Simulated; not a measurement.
**BaWO4 (C2/c): relaxation of cell and ions from a Python script**

The task is a relaxation of cell and ions, for BaWO4 (C2/c).

Program: the Python package of the program. Level of theory: DFT r2SCAN, plane waves, PAW. These are calculated values, not measurements.

### Step 1. The system

The structure is monoclinic, space group C2/c (No. 15). Conventional cell: a = 8.123 Å, b = 12.732 Å, c = 5.708 Å, α = 90.00°, β = 134.60°, γ = 90.00°. Ba (site symmetry 2) has 8 O at 2.79 to 2.80 Å as nearest neighbours. Around W (site symmetry 2) lie 4 O at 1.82 to 1.83 Å. Around O (site symmetry 1) lie 1 W at 1.82 Å. O (site symmetry 1) is surrounded by 1 W at 1.83 Å.

The script reads bawo4.xyz:

```xyz
12
Lattice="4.06149909 -6.365982 0.0 4.06149909 6.365982 0.0 -4.00805471 0.0 4.06437063" Properties=species:S:1:pos:R:3 pbc="T T T"
Ba    1.05545805   -4.75796041    3.04827797
Ba    3.05948541    4.75796041    1.01609266
W     1.05545805    1.54111512    3.04827797
W     3.05948541   -1.54111512    1.01609266
O     1.60295431   -2.56580905    1.38979934
O     4.51601652   -2.56580905    0.64238597
O     2.51198916    2.56580905    2.67457129
O    -0.40107305    2.56580905    3.42198466
O     0.68900766    0.54860123    1.55939334
O     5.42996316    0.54860123    0.47279198
O     3.42593581   -0.54860123    2.50497729
O    -1.31501970   -0.54860123    3.59157865
```

### Step 2. The code

The input, bawo4.py:

```python
"""Variable-cell relaxation of BaWO4."""

from dataclasses import dataclass
import logging
import sys
import warnings

import dft as az
import matplotlib.pyplot as plt
import numpy as np

logging.basicConfig(stream=sys.stdout, format="[%(levelname)s] %(message)s")
logger = logging.getLogger("run")
logger.setLevel(logging.INFO)


@dataclass(frozen=True)
class RunConfig:
    xc: str = "r2scan"
    kgrid: tuple[int, ...] = (4, 4, 6)
    occupations: str = "fixed"


settings = RunConfig()

def edges_and_angles(cell):
    cell = np.asarray(cell)
    a, b, c = np.linalg.norm(cell, axis=1)
    cosines = cell[1] @ cell[2] / (b * c), cell[0] @ cell[2] / (a * c), cell[0] @ cell[1] / (a * b)
    return (a, b, c, *np.degrees(np.arccos(cosines)))

warnings.simplefilter("ignore", az.DeckWarning)

system = az.Crystal.from_extxyz("bawo4.xyz")

# shape and ions at fixed volume
calc = (
    system.calculation()
    .functional(settings.xc)
    .pseudopotentials("paw")
    .kpoints(*settings.kgrid)
    .occupations(settings.occupations)
    .relax(fix_cell=["volume"])
)
steps = []


def follow(event):
    if event["event"] != "relax_step":
        return
    row = event["data"]
    steps.append(row)
    logger.info(f"step {row['step']:3d}  E = {row['lagrangian_ev']:.5f} eV  largest force component = {row['allowed_force_max_ev_ang']:.4f} eV/A  P = {row['pressure_gpa']:.3f} GPa")


done = calc.session().plan(threads=1).execute(on_event=follow)
summary = done.report

first, last = steps[0], steps[-1]
symbols = [site.symbol for site in done.lattice.sites]
logger.info(f"energy gained {first['lagrangian_ev'] - last['lagrangian_ev']:.4f} eV in {len(steps) - 1} steps")
for label, vectors in (("before", first["cell_ang"]), ("after", done.lattice.cell_ang)):
    print(label, "a b c (A) {:.4f} {:.4f} {:.4f}  angles {:.2f} {:.2f} {:.2f}".format(*edges_and_angles(vectors)), f" V = {abs(np.linalg.det(vectors)):.3f} A^3")
print("final stress xx yy zz (GPa, compression positive):", np.round(np.diag(summary["stress_gpa"]), 3) + 0.0)

logger.info("relaxed fractional positions")
for site in done.lattice.sites:
    print(f"  {site.symbol:2s}", " ".join(f"{v % 1:8.5f}" for v in np.round(site.position_frac, 5)))

fig, (top, bottom) = plt.subplots(2, 1, sharex=True, figsize=(4.5, 4))
top.plot([s["lagrangian_ev"] - last["lagrangian_ev"] for s in steps], "o-")
top.set_ylabel("E - E(final) (eV)")
bottom.semilogy([max(s["allowed_force_max_ev_ang"], 1e-6) for s in steps], "s-")
bottom.set(xlabel="step", ylabel="largest force (eV/A)")
fig.tight_layout()
fig.savefig("relax.png", dpi=100)

change = np.array(last["positions_ang"]) @ np.linalg.inv(last["cell_ang"]) - np.array(first["positions_ang"]) @ np.linalg.inv(first["cell_ang"])
moved = np.linalg.norm(change @ np.array(last["cell_ang"]), axis=1)
print("displacement within the cell, strain taken out (A):", " ".join(f"{s}:{d:.3f}" for s, d in zip(symbols, moved)))

for key in ("converged", "n_iterations", "n_electrons", "n_kpoints", "n_pw", "n_symmetry_ops", "free_energy_ev", "fermi_energy_ev"):
    logger.info(f"{key:18s} {summary[key]}")

print(calc.to_python())
```

### Step 3. The calls as engine input

The package turns the script's settings into the engine's input:

```yaml
crystal:
  lattice:
    - [4.06149909, -6.365982, 0.0]
    - [4.06149909, 6.365982, 0.0]
    - [-4.00805471, 0.0, 4.06437063]
  atoms:
    - { symbol: Ba, position: [0.873701998716013, 0.1262979988303708, 0.7499999993848986] }
    - { symbol: Ba, position: [0.1262980000529145, 0.8737019999385567, 0.25000000061510136] }
    - { symbol: W, position: [0.37895699865160815, 0.6210429988947757, 0.7499999993848986] }
    - { symbol: W, position: [0.6210430001173194, 0.3789569998741518, 0.25000000061510136] }
    - { symbol: O, position: [0.5675840003090269, 0.1645339995393106, 0.34194699906095916] }
    - { symbol: O, position: [0.8354660004692183, 0.432415999699502, 0.15805299970883807] }
    - { symbol: O, position: [0.4324159996909731, 0.8354660004606894, 0.6580530009390408] }
    - { symbol: O, position: [0.16453399953078174, 0.567584000300498, 0.841947000291162] }
    - { symbol: O, position: [0.23104600019866867, 0.3172230000708015, 0.3836740007148413] }
    - { symbol: O, position: [0.6827769999206695, 0.7689539997928024, 0.11632600051536146] }
    - { symbol: O, position: [0.7689539998013313, 0.6827769999291984, 0.6163259992851586] }
    - { symbol: O, position: [0.3172229988482579, 0.23104599897612502, 0.8836739994846385] }
kpoints:
  mp_grid:
    grid: [4, 4, 6]
hamiltonian:
  xc: r2scan
  pseudopotentials:
    kind: paw
scf:
  occupations:
    method: fixed
relax:
  cell:
    fix: [volume]
```

### Step 4. Running it

The run is started by

```bash
$ python bawo4.py
```

Standard output:

```text
[INFO] step   1  E = -37285.54750 eV  largest force component = 1.3398 eV/A  P = -7.734 GPa
[INFO] step   2  E = -37285.80660 eV  largest force component = 0.2104 eV/A  P = -2.609 GPa
[INFO] step   3  E = -37285.82451 eV  largest force component = 0.1971 eV/A  P = -2.086 GPa
[INFO] step   4  E = -37285.82953 eV  largest force component = 0.0060 eV/A  P = -2.264 GPa
[INFO] step   5  E = -37285.82969 eV  largest force component = 0.0047 eV/A  P = -2.273 GPa
[INFO] step   6  E = -37285.82965 eV  largest force component = 0.0046 eV/A  P = -2.269 GPa
[INFO] energy gained 0.2822 eV in 5 steps
before a b c (A) 7.5513 7.5513 5.7082  angles 112.19 112.19 114.92  V = 210.172 A^3
after a b c (A) 7.6086 7.6086 5.7087  angles 112.03 112.03 115.92  V = 210.172 A^3
final stress xx yy zz (GPa, compression positive): [-2.271 -2.264 -2.273]
[INFO] relaxed fractional positions
  Ba  0.87499  0.12501  0.75000
  Ba  0.12501  0.87499  0.25000
  W   0.37502  0.62498  0.75000
  W   0.62498  0.37502  0.25000
  O   0.58273  0.17817  0.36098
  O   0.82183  0.41727  0.13902
  O   0.41727  0.82183  0.63902
  O   0.17817  0.58273  0.86098
  O   0.22177  0.31712  0.39989
  O   0.68288  0.77823  0.10011
  O   0.77823  0.68288  0.60011
  O   0.31712  0.22177  0.89989
displacement within the cell, strain taken out (A): Ba:0.017 Ba:0.017 W:0.051 W:0.051 O:0.087 O:0.087 O:0.087 O:0.087 O:0.136 O:0.136 O:0.136 O:0.136
[INFO] converged          True
[INFO] n_iterations       6
[INFO] n_electrons        96.0
[INFO] n_kpoints          34
[INFO] n_pw               5319
[INFO] n_symmetry_ops     4
[INFO] free_energy_ev     -37285.829650144355
[INFO] fermi_energy_ev    5.087492425682851
(
    az.Lattice.of(((4.06149909, -6.365982, 0.0), (4.06149909, 6.365982, 0.0), (-4.00805471, 0.0, 4.06437063)))
    .atom("Ba", (0.873701998716013, 0.1262979988303708, 0.7499999993848986))
    .atom("Ba", (0.1262980000529145, 0.8737019999385567, 0.25000000061510136))
    .atom("W", (0.37895699865160815, 0.6210429988947757, 0.7499999993848986))
    .atom("W", (0.6210430001173194, 0.3789569998741518, 0.25000000061510136))
    .atom("O", (0.5675840003090269, 0.1645339995393106, 0.34194699906095916))
    .atom("O", (0.8354660004692183, 0.432415999699502, 0.15805299970883807))
    .atom("O", (0.4324159996909731, 0.8354660004606894, 0.6580530009390408))
    .atom("O", (0.16453399953078174, 0.567584000300498, 0.841947000291162))
    .atom("O", (0.23104600019866867, 0.3172230000708015, 0.3836740007148413))
    .atom("O", (0.6827769999206695, 0.7689539997928024, 0.11632600051536146))
    .atom("O", (0.7689539998013313, 0.6827769999291984, 0.6163259992851586))
    .atom("O", (0.3172229988482579, 0.23104599897612502, 0.8836739994846385))
    .calculation()
    .kpoints(4, 4, 6)
    .functional("r2scan")
    .pseudopotentials(kind="paw")
    .occupations(method="fixed")
    .relax(cell=True, fix_cell=("volume",))
)
```

Run time: 4.1 min. Hardware: 1 thread of Arm Neoverse V2, shared host; peak memory 1.5 GiB.

### Step 5. Size and end state of the run

The report of the run holds:

| item | value |
| --- | --- |
| SCF cycles in all | 44 |
| k-points solved | 34 |
| plane waves | 5319 |
| bands | 60 |
| valence electrons | 96 |
| free energy (eV) | -37285.82965 |
| Fermi level (eV) | 5.087 |
| lowest empty less highest filled level on the mesh, by band count (eV) | 5.261 |
| pressure (GPa; positive when compressed) | -2.27 |

### Step 6. The relaxation, step by step

Relaxation path:

| step | E - E(step 1) (eV/cell) | largest force component (eV/Å) | pressure (GPa) | volume (Å³) |
| --- | --- | --- | --- | --- |
| 1 | 0.0000 | 1.3398 | -7.73 | 210.17 |
| 2 | -0.2591 | 0.2104 | -2.61 | 210.17 |
| 3 | -0.2770 | 0.1971 | -2.09 | 210.17 |
| 4 | -0.2820 | 0.0060 | -2.26 | 210.17 |
| 5 | -0.2822 | 0.0047 | -2.27 | 210.17 |
| 6 | -0.2822 | 0.0046 | -2.27 | 210.17 |

Step 1 is the start. Step 6 repeats the geometry before it on a plane-wave basis chosen anew for that cell, so its energy need not be comparable with the rows above.

Lengths and angles in the start's conventional setting:

|  | before | after | change |
| --- | --- | --- | --- |
| a (Å) | 8.123 | 8.073 | -0.6 % |
| b (Å) | 12.732 | 12.899 | +1.3 % |
| c (Å) | 5.708 | 5.709 | 0.0 % |
| β (°) | 134.60 | 135.00 | +0.3 % |
| volume (Å³/atom) | 17.51 | 17.51 | 0.0 % |
| shortest distance (Å) | 1.820 | 1.787 | -1.8 % |
| space group (0.01 Å) | C2/c | I4_1/a | changed |

### Step 7. Outcome

| quantity | value |
| --- | --- |
| free energy | -37285.8297 eV (-3107.1525 eV/atom) |
| moves of the relaxation | 4 |
| energy gained (ahead of the last change of basis) | 23.5 meV/atom |
| last largest force component | 0.0046 eV/Å |
| relaxed conventional cell | a = 5.708 Å, b = 5.708 Å, c = 12.899 Å, α = 90.00°, β = 90.00°, γ = 90.00° |
| space group at the end | I4_1/a |

In words: Reading the output:
- No spin polarisation was allowed.
- Part of the cell is held or a pressure is applied, so the end point needn't be the zero-pressure lattice.
- The Fermi level of a run with fixed occupations marks the highest occupied state on its mesh, not mid-gap.
- Only differences from the Fermi energy are physical; the zero of the scale is a convention.
- Energies along a relaxation are free energies. 
- Edges and angles that the script prints are those of the cell as typed, here a primitive one.
- The cell relaxed to the group I4_1/a; tensors and edges are in the axes of the typed cell.
- Spin-orbit coupling, which matters for elements this heavy, is left out.
- The structure comes from a database of computed cells and needn't be a stable or known phase.
